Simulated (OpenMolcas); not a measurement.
# Os²⁺ among point charges: CASSCF and CASPT2 levels and susceptibility, part 2 of 2

Aim: the splitting of the states of Os²⁺ in the field of 6 point charges, its lowest levels with spin-orbit coupling and its magnetic susceptibility.

OpenMolcas 26.06; ANO-RCC-VDZP, DKH2, active space 6 electrons in 5 orbitals (5d), orbitals: per spin and parity. Surroundings: 6 point charges of -1.1 e arranged as an octahedron (Oh), 1.84 Å from the ion. Earlier steps stand in the parts before.

### Step 7. CASPT2: IPEA 0.25, imaginary shift 0.1 (closed shells correlated: 5s 5p)

a.inp reads:

```
>>> COPY JOB001 $Project.JobIph
&CASPT2
Multistate=5 1 2 3 4 5
NoMult
Frozen=14 16
IPEA=0.25
Imaginary=0.1
MaxIter=60
WThr=0.0 0.3 0.05
PrWF=0.5
NoMix
>>> COPY JOB002 $Project.JobIph
&CASPT2
Multistate=45 1 2 3 4 5 6 7 8 9 10 11 12 13 14 15 16 17 18 19 20 21 22
23 24 25 26 27 28 29 30 31 32 33 34 35 36 37 38 39 40 41 42 43 44 45
NoMult
Frozen=14 16
IPEA=0.25
Imaginary=0.1
MaxIter=60
WThr=0.0 0.3 0.05
PrWF=0.5
NoMix
>>> COPY JOB003 $Project.JobIph
&CASPT2
Multistate=50 1 2 3 4 5 6 7 8 9 10 11 12 13 14 15 16 17 18 19 20 21 22
23 24 25 26 27 28 29 30 31 32 33 34 35 36 37 38 39 40 41 42 43 44 45 46
47 48 49 50
NoMult
Frozen=14 16
IPEA=0.25
Imaginary=0.1
MaxIter=60
WThr=0.0 0.3 0.05
PrWF=0.5
NoMix
```

The log of the run:

```text
Orbital specifications:
      -----------------------

      Symmetry species                           1   2
                                                ag  au
      Frozen orbitals                           14  16
      Inactive orbitals                          1   3
      Active orbitals                            5   0
      Secondary orbitals                        16  13
      Deleted orbitals                           0   0
      Number of basis functions                 36  32
Type of calculation                        SS-CASPT2
      Fock operator                              state-specific
      IPEA shift                                 0.25
      Real shift                                 0.00
      Imaginary shift                            0.10
      The input orbitals will be transformed to quasi-canonical
Reference energy:      -17240.6232894576
      E2 (Non-variational):      -0.2460546885
      Shift correction:          -0.0002091704
      E2 (Variational):          -0.2462638590
      Total energy:          -17240.8695533166
      Residual norm:              0.0000007003
      Reference weight:           0.94891
      Contributions to the CASPT2 correlation energy
      Active & Virtual Only:         -0.0696189315
      One Inactive Excited:          -0.1129941362
      Two Inactive Excited:          -0.0634416209
Reference energy:      -17240.6232894576
      E2 (Non-variational):      -0.2459433375
      Shift correction:          -0.0002135850
      E2 (Variational):          -0.2461569225
      Total energy:          -17240.8694463801
      Residual norm:              0.0000007757
      Reference weight:           0.94891
      Contributions to the CASPT2 correlation energy
      Active & Virtual Only:         -0.0695368554
      One Inactive Excited:          -0.1129709880
      Two Inactive Excited:          -0.0634354941
::    CASPT2 Root  1     Total energy: -17240.86955332
::    CASPT2 Root  2     Total energy: -17240.86944638
::    CASPT2 Root  3     Total energy: -17240.86946002
::    CASPT2 Root  4     Total energy: -17240.79653631
::    CASPT2 Root  5     Total energy: -17240.79687974
Orbital specifications:
      -----------------------

      Symmetry species                           1   2
                                                ag  au
      Frozen orbitals                           14  16
      Inactive orbitals                          1   3
      Active orbitals                            5   0
      Secondary orbitals                        16  13
      Deleted orbitals                           0   0
      Number of basis functions                 36  32
Type of calculation                        SS-CASPT2
      Fock operator                              state-specific
      IPEA shift                                 0.25
      Real shift                                 0.00
      Imaginary shift                            0.10
      The input orbitals will be transformed to quasi-canonical
Reference energy:      -17240.6036123565
      E2 (Non-variational):      -0.2520414026
      Shift correction:          -0.0001803858
      E2 (Variational):          -0.2522217884
      Total energy:          -17240.8558341449
      Residual norm:              0.0000004869
      Reference weight:           0.94812
      Contributions to the CASPT2 correlation energy
      Active & Virtual Only:         -0.0743301699
      One Inactive Excited:          -0.1116588915
      Two Inactive Excited:          -0.0660523411
Reference energy:      -17240.6036123565
      E2 (Non-variational):      -0.2511807494
      Shift correction:          -0.0001710457
      E2 (Variational):          -0.2513517951
      Total energy:          -17240.8549641516
      Residual norm:              0.0000004618
      Reference weight:           0.94879
      Contributions to the CASPT2 correlation energy
      Active & Virtual Only:         -0.0738741892
      One Inactive Excited:          -0.1113852561
      Two Inactive Excited:          -0.0659213042
::    CASPT2 Root  1     Total energy: -17240.85583414
::    CASPT2 Root  2     Total energy: -17240.85496415
::    CASPT2 Root  3     Total energy: -17240.85540005
::    CASPT2 Root  4     Total energy: -17240.83769946
::    CASPT2 Root  5     Total energy: -17240.83767941
::    CASPT2 Root  6     Total energy: -17240.83757740
::    CASPT2 Root  7     Total energy: -17240.79710701
::    CASPT2 Root  8     Total energy: -17240.79719160
::    CASPT2 Root  9     Total energy: -17240.79737619
::    CASPT2 Root 10     Total energy: -17240.79324445
::    CASPT2 Root 11     Total energy: -17240.79332918
::    CASPT2 Root 12     Total energy: -17240.79333372
::    CASPT2 Root 13     Total energy: -17240.78963960
::    CASPT2 Root 14     Total energy: -17240.78981795
::    CASPT2 Root 15     Total energy: -17240.78678479
::    CASPT2 Root 16     Total energy: -17240.78720856
::    CASPT2 Root 17     Total energy: -17240.78712147
::    CASPT2 Root 18     Total energy: -17240.77583650
::    CASPT2 Root 19     Total energy: -17240.77578427
::    CASPT2 Root 20     Total energy: -17240.77586113
::    CASPT2 Root 21     Total energy: -17240.75510675
::    CASPT2 Root 22     Total energy: -17240.73163209
::    CASPT2 Root 23     Total energy: -17240.73165946
::    CASPT2 Root 24     Total energy: -17240.73152440
::    CASPT2 Root 25     Total energy: -17240.72709534
::    CASPT2 Root 26     Total energy: -17240.72710512
::    CASPT2 Root 27     Total energy: -17240.72475665
::    CASPT2 Root 28     Total energy: -17240.72497353
::    CASPT2 Root 29     Total energy: -17240.72498184
::    CASPT2 Root 30     Total energy: -17240.72047957
Orbital specifications:
      -----------------------

      Symmetry species                           1   2
                                                ag  au
      Frozen orbitals                           14  16
      Inactive orbitals                          1   3
      Active orbitals                            5   0
      Secondary orbitals                        16  13
      Deleted orbitals                           0   0
      Number of basis functions                 36  32
Type of calculation                        SS-CASPT2
      Fock operator                              state-specific
      IPEA shift                                 0.25
      Real shift                                 0.00
      Imaginary shift                            0.10
      The input orbitals will be transformed to quasi-canonical
Reference energy:      -17240.6247310811
      E2 (Non-variational):      -0.2532867739
      Shift correction:          -0.0001694438
      E2 (Variational):          -0.2534562177
      Total energy:          -17240.8781872988
      Residual norm:              0.0000000305
      Reference weight:           0.94853
      Contributions to the CASPT2 correlation energy
      Active & Virtual Only:         -0.0768488854
      One Inactive Excited:          -0.1096110124
      Two Inactive Excited:          -0.0668268760
Reference energy:      -17240.5728181274
      E2 (Non-variational):      -0.2509748827
      Shift correction:          -0.0001641935
      E2 (Variational):          -0.2511390761
      Total energy:          -17240.8239572036
      Residual norm:              0.0000005367
      Reference weight:           0.94925
      Contributions to the CASPT2 correlation energy
      Active & Virtual Only:         -0.0732145276
      One Inactive Excited:          -0.1138339296
      Two Inactive Excited:          -0.0639264255
::    CASPT2 Root  1     Total energy: -17240.87818730
::    CASPT2 Root  2     Total energy: -17240.82395720
::    CASPT2 Root  3     Total energy: -17240.82395629
::    CASPT2 Root  4     Total energy: -17240.82395116
::    CASPT2 Root  5     Total energy: -17240.79097841
::    CASPT2 Root  6     Total energy: -17240.79097979
::    CASPT2 Root  7     Total energy: -17240.79174983
::    CASPT2 Root  8     Total energy: -17240.76431264
::    CASPT2 Root  9     Total energy: -17240.76439488
::    CASPT2 Root 10     Total energy: -17240.76448266
::    CASPT2 Root 11     Total energy: -17240.76450171
::    CASPT2 Root 12     Total energy: -17240.76356233
::    CASPT2 Root 13     Total energy: -17240.76392731
::    CASPT2 Root 14     Total energy: -17240.74624252
::    CASPT2 Root 15     Total energy: -17240.74626163
::    CASPT2 Root 16     Total energy: -17240.74542908
::    CASPT2 Root 17     Total energy: -17240.73955880
::    CASPT2 Root 18     Total energy: -17240.73763711
::    CASPT2 Root 19     Total energy: -17240.73801692
::    CASPT2 Root 20     Total energy: -17240.73799755
::    CASPT2 Root 21     Total energy: -17240.71544648
::    CASPT2 Root 22     Total energy: -17240.71517150
::    CASPT2 Root 23     Total energy: -17240.70392333
::    CASPT2 Root 24     Total energy: -17240.70390732
::    CASPT2 Root 25     Total energy: -17240.70389986
::    CASPT2 Root 26     Total energy: -17240.68904384
::    CASPT2 Root 27     Total energy: -17240.68909434
::    CASPT2 Root 28     Total energy: -17240.69035081
::    CASPT2 Root 29     Total energy: -17240.68898610
::    CASPT2 Root 30     Total energy: -17240.68079216
```

This run took 8.1 s in all on 1 thread of Intel Xeon 6975P-C (Granite Rapids), shared host.

SS-CASPT2: lowest energy less the reference's lowest, -0.2535 hartree; reference weights 0.928 to 0.952.

Spin-free states, with their symmetry labels:

```csv
state,degeneracy,E (cm-1),free-ion L (%)
1A1,1,0,G (53)
5T2,3,1910,D (100)
3T1,3,5001,H (46)
3T2,3,8896,G (35)
1T1,3,11903,I (59)
3T1,3,17769,H (69)
5E,2,17883,D (100)
3T2,3,18630,G (50)
1T2,3,19084,I (56)
3E,2,19414,G (50)
3T1,3,20005,G (46)
3T2,3,22465,D (52)
1E,2,24984,G (73)
1T2,3,25021,I (46)
1A1,1,25077,I (52)
3A2,1,27013,F (100)
1T1,3,29017,G (49)
1A2,1,30425,I (62)
1T2,3,30793,F (33)
3T1,3,32171,H (55)
3E,2,33160,H (64)
3T2,3,33642,F (41)
3A1,1,34613,G (100)
3T1,3,35419,F (38)
```

With spin-orbit coupling:

```json
{"E (cm-1)": "0", "Degeneracy": "1", "Label": "A1", "2S+1": "1"}
{"E (cm-1)": "3470", "Degeneracy": "2", "Label": "E", "2S+1": "5"}
{"E (cm-1)": "4180", "Degeneracy": "3", "Label": "T1", "2S+1": "5"}
{"E (cm-1)": "4390", "Degeneracy": "3", "Label": "T2", "2S+1": "5"}
{"E (cm-1)": "6210", "Degeneracy": "3", "Label": "T2", "2S+1": "5"}
{"E (cm-1)": "7730", "Degeneracy": "3", "Label": "T1", "2S+1": "5"}
{"E (cm-1)": "8220", "Degeneracy": "1", "Label": "A1", "2S+1": "5"}
{"E (cm-1)": "11200", "Degeneracy": "2", "Label": "E", "2S+1": "3"}
{"E (cm-1)": "12230", "Degeneracy": "3", "Label": "T1", "2S+1": "3"}
{"E (cm-1)": "13120", "Degeneracy": "3", "Label": "T2", "2S+1": "5"}
{"E (cm-1)": "14780", "Degeneracy": "2", "Label": "E", "2S+1": "3"}
{"E (cm-1)": "15620", "Degeneracy": "3", "Label": "T1", "2S+1": "3"}
{"E (cm-1)": "16090", "Degeneracy": "3", "Label": "T2", "2S+1": "3"}
{"E (cm-1)": "16470", "Degeneracy": "1", "Label": "A2", "2S+1": "3"}
{"E (cm-1)": "17930", "Degeneracy": "3", "Label": "T1", "2S+1": "3"}
{"E (cm-1)": "18010", "Degeneracy": "1", "Label": "A1", "2S+1": "3"}
{"E (cm-1)": "19650", "Degeneracy": "2", "Label": "E", "2S+1": "3"}
{"E (cm-1)": "20190", "Degeneracy": "3", "Label": "T2", "2S+1": "3"}
{"E (cm-1)": "20990", "Degeneracy": "1", "Label": "A1", "2S+1": "5"}
{"E (cm-1)": "21680", "Degeneracy": "3", "Label": "T1", "2S+1": "5"}
{"E (cm-1)": "21850", "Degeneracy": "1", "Label": "A2", "2S+1": "5"}
{"E (cm-1)": "22540", "Degeneracy": "2", "Label": "E", "2S+1": "3"}
{"E (cm-1)": "22560", "Degeneracy": "3", "Label": "T2", "2S+1": "3"}
{"E (cm-1)": "23330", "Degeneracy": "3", "Label": "T2", "2S+1": "3"}
```

Powder χT (cm³ K/mol): 0.00 at 2 K, 0.00 at 5 K, 0.01 at 10 K, 0.01 at 20 K, 0.03 at 50 K, 0.07 at 100 K, 0.10 at 150 K, 0.14 at 200 K, 0.17 at 250 K, 0.20 at 300 K.

### Step 8. The methods side by side

A. CASSCF
B. SS-CASPT2, IPEA 0.25, imaginary shift 0.1 (closed shells correlated: 5s 5p)

```csv
method,ground state,first state of that spin (cm-1),first gap with spin-orbit (cm-1),χT at 300 K
A,1A1,1T1 11390,2790.1,0.25
B,1A1,1T1 11900,3473.9,0.20
```

### Step 9. Summary of results

The summary covers parts 1 to 2.

| quantity | value |
| --- | --- |
| method | SS-CASPT2, IPEA 0.25, imaginary shift 0.1 (closed shells correlated: 5s 5p) |
| spin-free ground state | 1A1, 1-fold in its orbital part |
| first state of the same spin within the active space | 1T1 at 11900 cm⁻¹ |
| lowest level | 1-fold A1 |
| next level | 3473.9 cm⁻¹ |
| χT at 300 K | 0.20 cm³ K/mol |
| effective moment at 300 K | 1.27 μB |

Cost by method:

```csv
method,time of its own steps,time with the reference
A. CASSCF,18 s,18 s
"B. SS-CASPT2, IPEA 0.25, imaginary shift 0.1, +5s 5p",8.1 s,26 s
```

Times are of one thread on a shared host.

In words: The spin-free ground state (1A1) comes to 53 % from free-ion G terms and has less than the highest spin computed. CASPT2 does not keep the components of a term degenerate, and the means are used. The field of point charges can differ much from that of real complexes. With metal d orbitals alone active, the gaps between spin states are rough; where two lie within a few thousand cm-1, their order is open. This is an electrostatic model: the charges have no orbitals.
